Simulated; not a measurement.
# ScN₃H₆: a spread of methods and bases, part 2 of 2

Gaussian basis; the settings change from run to run.

## (6) revPBE0/cc-pVTZ-DK

Options: a grid of angular degree 11, the search for lower states set to off.

in.yaml

```yaml
crystal:
  periodic: [false, false, false]
  atoms:
    - {symbol: N, position_ang: [-1.535527, 0.584686, -1.129654]}
    - {symbol: Sc, position_ang: [0.003139, -0.000701, -0.003688]}
    - {symbol: N, position_ang: [0.294252, -1.940687, 0.356089]}
    - {symbol: N, position_ang: [1.244142, 1.355376, 0.770321]}
    - {symbol: H, position_ang: [-2.225807, -0.013261, -1.566909]}
    - {symbol: H, position_ang: [-1.778094, 1.537863, -1.370305]}
    - {symbol: H, position_ang: [1.035099, -2.347057, 0.914017]}
    - {symbol: H, position_ang: [-0.273668, -2.708096, 0.018660]}
    - {symbol: H, position_ang: [1.186708, 2.359795, 0.655840]}
    - {symbol: H, position_ang: [2.049756, 1.172092, 1.355641]}
basis:
  gaussian: {orbitals: cc-pVTZ-DK, final_grid: {core_spheres: 5, valence_spheres: 4, degree: 11}}
hamiltonian: {xc: {name: revPBE0}}
scf: {lower_state_search: off}
```

Run with:

```bash
dft run in.yaml --threads 4 --pin off --events-out ev --progress --plain --max-ram 10444MiB
```

Output:

```text
Functional definition: revPBE0
  name "revPBE0"
  cite "Zhang & Yang, Phys. Rev. Lett. 80, 890 (1998) doi:10.1103/PhysRevLett.80.890"
  cite "Adamo & Barone, J. Chem. Phys. 110, 6158 (1999) doi:10.1063/1.478522"
  cite "Perdew, Burke & Ernzerhof, Phys. Rev. Lett. 77, 3865 (1996) doi:10.1103/PhysRevLett.77.3865"
  parameter a = 0.25
  parameter kappa = 1.245
  parameter beta = 0.06672455060314922
  exchange = (1 - a)*pbe_x(kappa = kappa, mu = beta*pi^2/3) + a*exact_x
  correlation = pbe_c(beta = beta)
these checks for a lower state are left out or cut short: stability, starts, cluster_reference, orbital_swaps, neighbouring_geometries, increment
1448 factors; their error is unknown
mean field evaluation 1: about -25345.8877 eV, gradient 1.1e2 eV
mean field evaluation 2: about -25266.2597 eV, gradient 2.2e2 eV
mean field evaluation 4: about -25367.3867 eV, gradient 1.0e1 eV
mean field evaluation 8: about -25367.6578 eV, gradient 7.4e-2 eV
mean field evaluation 16: about -25367.7039 eV, gradient 8.7e-5 eV
mean field -25367.70394222 eV, -932.2459250291 hartree, gradient 5.4e-6 eV, S^2 0.000000; 0 other end points of the search recorded, 0 dependent functions left out
reference -25367.70399515 eV, -932.2459269745 hartree; 24, 24 occupied and 218, 218 virtual orbitals, 1448 factors
Total energy: -25367.70399515 eV, -932.2459269745 hartree
Relativity: scalar
Checks for a lower state left out: stability, starts, cluster_reference, orbital_swaps, neighbouring_geometries, increment
```

Wall time 1.4 s (4 threads of Arm Neoverse V2, shared host); peak memory 0.45 GiB.

## (7) wB97X-V/STO-3G

Options: charge -1, multiplicity 2, relativity set to none, the search for lower states set to off.

in.yaml, as its differences from that of step 6:

```diff
@@ -14,4 +14,7 @@
 basis:
-  gaussian: {orbitals: cc-pVTZ-DK, final_grid: {core_spheres: 5, valence_spheres: 4, degree: 11}}
-hamiltonian: {xc: {name: revPBE0}}
+  gaussian: {orbitals: STO-3G}
+total_charge: -1
+magnetization: {spin_polarized: true, initial_magnetization: 1}
+hamiltonian: {xc: {name: wB97X-V}, pseudopotentials: {relativity: none}}
 scf: {lower_state_search: off}
+output: {forces: true}
```

The command is unchanged.

Output:

```text
Functional definition: wB97X-V
  name "wB97X-V"
  cite "Mardirossian & Head-Gordon, Phys. Chem. Chem. Phys. 16, 9904 (2014) doi:10.1039/C3CP54374A"
  cite "Becke, J. Chem. Phys. 107, 8554 (1997) doi:10.1063/1.475007"
  cite "Vydrov & Van Voorhis, J. Chem. Phys. 133, 244103 (2010) doi:10.1063/1.3521275"
  parameter omega = 0.3/bohr
  parameter cx = 0.167
  parameter cx1 = 0.603
  parameter cx2 = 1.194
  parameter css0 = 0.556
  parameter css1 = -0.257
  parameter cos0 = 1.219
  parameter cos1 = -1.850
  parameter b = 6.0
  parameter c = 0.01
  exchange = spin_sum(e_x_unif_sr(omega)*poly(b97_u_x, 1 - cx, cx1, cx2)) + cx*exact_x_sr(omega) + exact_x_lr(omega)
  correlation = spin_sum(e_c_pw_same_spin*poly(b97_u_same, css0, css1))
      + integral(e_c_pw_opposite_spin*poly(b97_u_opposite, cos0, cos1)) + vv10(b, c)
these checks for a lower state are left out or cut short: stability, starts, cluster_reference, orbital_swaps, neighbouring_geometries, increment
521 factors; integrals over basis functions are off by at most 1.1e-4 eV
189 factors; integrals over basis functions are off by at most 1.1e-6 eV
mean field evaluation 1: about -24992.0463 eV, gradient 1.0e1 eV
mean field evaluation 2: about -24993.1909 eV, gradient 2.7e0 eV
mean field evaluation 4: about -24993.3048 eV, gradient 5.4e-1 eV
mean field evaluation 8: about -24993.2647 eV, gradient 9.7e-3 eV
mean field evaluation 16: about -24993.2647 eV, gradient 5.1e-6 eV
mean field -24993.26469402 eV, -918.4855364620 hartree, gradient 5.1e-6 eV, S^2 0.753912; 0 other end points of the search recorded, 0 dependent functions left out
the calculation of the forces begins
reference -24993.26469262 eV, -918.4855364105 hartree; 25, 24 occupied and 14, 15 virtual orbitals, 521 factors
Total energy: -24993.26469262 eV, -918.4855364105 hartree
Atom 0 at    -1.535527     0.584686    -1.129654 Å, force     0.449487    -0.171312     0.327930 eV/Å
Atom 1 at     0.003139    -0.000701    -0.003688 Å, force     0.015356    -0.000403    -0.018955 eV/Å
Atom 2 at     0.294252    -1.940687     0.356089 Å, force    -0.082417     0.563735    -0.104290 eV/Å
Atom 3 at     1.244142     1.355376     0.770321 Å, force    -0.363042    -0.398075    -0.227099 eV/Å
Atom 4 at    -2.225807    -0.013261    -1.566909 Å, force    -1.381139    -0.752957    -0.910255 eV/Å
Atom 5 at    -1.778094     1.537863    -1.370305 Å, force    -0.715599     1.550342    -0.617602 eV/Å
Atom 6 at     1.035099    -2.347057     0.914017 Å, force     1.167287    -1.051159     0.911249 eV/Å
Atom 7 at    -0.273668    -2.708096     0.018660 Å, force    -0.776207    -1.587305    -0.418448 eV/Å
Atom 8 at     1.186708     2.359795     0.655840 Å, force     0.202032     1.805446     0.008990 eV/Å
Atom 9 at     2.049756     1.172092     1.355641 Å, force     1.484242     0.041688     1.048480 eV/Å
Dipole moment:    -0.004754     0.000738     0.006181 e Å
Checks for a lower state left out: stability, starts, cluster_reference, orbital_swaps, neighbouring_geometries, increment
```

Wall time 2.6 s (4 threads of Arm Neoverse V2, shared host).

Largest force 1.818 eV/Å, ⟨S²⟩ 0.754.

## (8) B97M-V/cc-pVTZ-DK

Options: multiplicity 3, atoms shaken by 0.08 Å.

in.yaml

```yaml
crystal:
  periodic: [false, false, false]
  atoms:
    - {symbol: N, position_ang: [-1.428121, 0.669414, -1.196037]}
    - {symbol: Sc, position_ang: [0.143073, 0.104018, 0.177110]}
    - {symbol: N, position_ang: [0.131463, -1.907580, 0.358851]}
    - {symbol: N, position_ang: [1.316482, 1.396298, 0.820786]}
    - {symbol: H, position_ang: [-2.125774, 0.069361, -1.530764]}
    - {symbol: H, position_ang: [-1.678569, 1.393807, -1.427185]}
    - {symbol: H, position_ang: [1.020457, -2.296006, 0.957596]}
    - {symbol: H, position_ang: [-0.281988, -2.649168, -0.039304]}
    - {symbol: H, position_ang: [1.026073, 2.443974, 0.715844]}
    - {symbol: H, position_ang: [2.052440, 1.218274, 1.417134]}
basis:
  gaussian: {orbitals: cc-pVTZ-DK}
magnetization: {spin_polarized: true, initial_magnetization: 2}
hamiltonian: {xc: {name: B97M-V}}
```

Same command.

Output:

```text
Functional definition: B97M-V
  name "B97M-V"
  cite "Mardirossian & Head-Gordon, J. Chem. Phys. 142, 074111 (2015) doi:10.1063/1.4907719"
  cite "Becke, J. Chem. Phys. 107, 8554 (1997) doi:10.1063/1.475007"
  cite "Vydrov & Van Voorhis, J. Chem. Phys. 133, 244103 (2010) doi:10.1063/1.3521275"
  # Of w^i u^j: cxij and so on, Table III.
  parameter cx00 = 1.000
  parameter cx01 = 1.308
  parameter cx02 = 1.901
  parameter cx10 = 0.416
  parameter cx11 = 3.070
  parameter css00 = 1.000
  parameter css02 = -1.855
  parameter css10 = -5.668
  parameter css32 = -20.497
  parameter css42 = -20.364
  parameter cos00 = 1.000
  parameter cos01 = 1.573
  parameter cos03 = -6.298
  parameter cos10 = 2.535
  parameter cos32 = -6.427
  parameter b = 6.0
  parameter c = 0.01
  gx(w, u) = cx00 + cx01*u + cx02*u^2 + (cx10 + cx11*u)*w
  gss(w, u) = css00 + css02*u^2 + css10*w + (css32*w^3 + css42*w^4)*u^2
  gos(w, u) = cos00 + cos01*u + cos03*u^3 + cos10*w + cos32*w^3*u^2
  exchange = spin_sum(e_x_unif_s*gx(b97_w, b97_u_x))
  correlation = spin_sum(e_c_pw_mod_same_spin*gss(b97_w, b97_u_same))
      + integral(e_c_pw_mod_opposite_spin*gos(b97_w_opposite, b97_u_opposite)) + vv10(b, c)
1339 factors; their error is unknown
mean field evaluation 1: about -25335.7159 eV, gradient 7.5e1 eV
mean field evaluation 2: about -25139.9343 eV, gradient 1.5e2 eV
mean field evaluation 4: about -25352.1135 eV, gradient 3.7e1 eV
mean field evaluation 8: about -25357.5650 eV, gradient 1.7e1 eV
mean field evaluation 16: about -25359.5107 eV, gradient 4.6e0 eV
mean field evaluation 32: about -25354.9451 eV, gradient 2.1e1 eV
mean field evaluation 64: about -25359.5810 eV, gradient 2.9e-1 eV
mean field -25359.62571538 eV, -931.9490556684 hartree, gradient 1.2e-5 eV, S^2 2.008960; 8 other end points of the search recorded, 0 dependent functions left out
reference -25359.62583896 eV, -931.9490602101 hartree; 25, 23 occupied and 217, 219 virtual orbitals, 1339 factors
Total energy: -25359.62583896 eV, -931.9490602101 hartree
Relativity: scalar
```

It took 56 s on 4 threads of Arm Neoverse V2, shared host; peak memory 1.1 GiB.

⟨S²⟩ 2.009.

## (9) RPBE/cc-pVTZ-DK

Options: density fitting with def2-universal-jkfit, D3(BJ) with three-body dispersion.

in.yaml

```yaml
crystal:
  periodic: [false, false, false]
  atoms:
    - {symbol: N, position_ang: [-1.535527, 0.584686, -1.129654]}
    - {symbol: Sc, position_ang: [0.003139, -0.000701, -0.003688]}
    - {symbol: N, position_ang: [0.294252, -1.940687, 0.356089]}
    - {symbol: N, position_ang: [1.244142, 1.355376, 0.770321]}
    - {symbol: H, position_ang: [-2.225807, -0.013261, -1.566909]}
    - {symbol: H, position_ang: [-1.778094, 1.537863, -1.370305]}
    - {symbol: H, position_ang: [1.035099, -2.347057, 0.914017]}
    - {symbol: H, position_ang: [-0.273668, -2.708096, 0.018660]}
    - {symbol: H, position_ang: [1.186708, 2.359795, 0.655840]}
    - {symbol: H, position_ang: [2.049756, 1.172092, 1.355641]}
basis:
  gaussian: {orbitals: cc-pVTZ-DK, fitting: {mean_field: def2-universal-jkfit}}
hamiltonian: {xc: {name: RPBE}, dispersion: d3bjatm}
```

The command is unchanged.

Output:

```text
Functional definition: RPBE
  name "RPBE"
  cite "Hammer, Hansen & Nørskov, Phys. Rev. B 59, 7413 (1999) doi:10.1103/PhysRevB.59.7413"
  cite "Perdew, Burke & Ernzerhof, Phys. Rev. Lett. 77, 3865 (1996) doi:10.1103/PhysRevLett.77.3865"
  parameter kappa = 0.804
  parameter beta = 0.06672455060314922
  exchange = rpbe_x(kappa = kappa, mu = beta*pi^2/3)
  correlation = pbe_c(beta = beta)
603 factors; integrals over basis functions are off by at most 8.6e-1 eV
mean field evaluation 1: about -25341.1248 eV, gradient 1.3e2 eV
mean field evaluation 2: about -25045.3880 eV, gradient 4.0e2 eV
mean field evaluation 4: about -25367.6484 eV, gradient 4.0e1 eV
mean field evaluation 8: about -25371.4868 eV, gradient 2.0e-1 eV
mean field evaluation 16: about -25371.4863 eV, gradient 3.1e-4 eV
mean field -25371.48626160 eV, -932.3849227027 hartree, gradient 2.7e-5 eV, S^2 0.000000; 0 other end points of the search recorded, 0 dependent functions left out
reference -25371.48633469 eV, -932.3849253889 hartree; 24, 24 occupied and 218, 218 virtual orbitals, 603 factors
Total energy: -25372.55609374 eV, -932.4242383085 hartree
Relativity: scalar
```

It took 1.9 s on 4 threads of Arm Neoverse V2, shared host; peak memory 0.31 GiB.

## (10) All runs side by side

```
             level  charge  multiplicity  geometry  functions  energy (eV)   time
       MP2/cc-pVTZ       0             1   relaxed        242   -25331.218  2.8 s
  wPBEh/def2-TZVPP      -1             2    shaken        241   -25262.890   27 s
    SPW92/def2-SVP       1             2   relaxed        103   -25166.225    2 s
     BHLYP/cc-pVDZ       0             1    scaled        115   -25265.492  2.2 s
revPBE0/cc-pVTZ-DK       0             1   relaxed        242   -25367.704  1.4 s
    wB97X-V/STO-3G      -1             2   relaxed         39   -24993.265  2.6 s
 B97M-V/cc-pVTZ-DK       0             3    shaken        242   -25359.626   56 s
   RPBE/cc-pVTZ-DK       0             1   relaxed        242   -25372.556  1.9 s
```

## (11) Summary of results

What follows sums up all 2 parts.

```
                                         quantity                      value
                                             runs                          8
                                         quickest  revPBE0/cc-pVTZ-DK, 1.4 s
                                          slowest    B97M-V/cc-pVTZ-DK, 56 s
spread of total energies, same state and geometry                    41.3 eV
```

In words: Run time spans a factor of 38, from revPBE0/cc-pVTZ-DK to B97M-V/cc-pVTZ-DK. The jobs differ in tasks and options as well as level. 
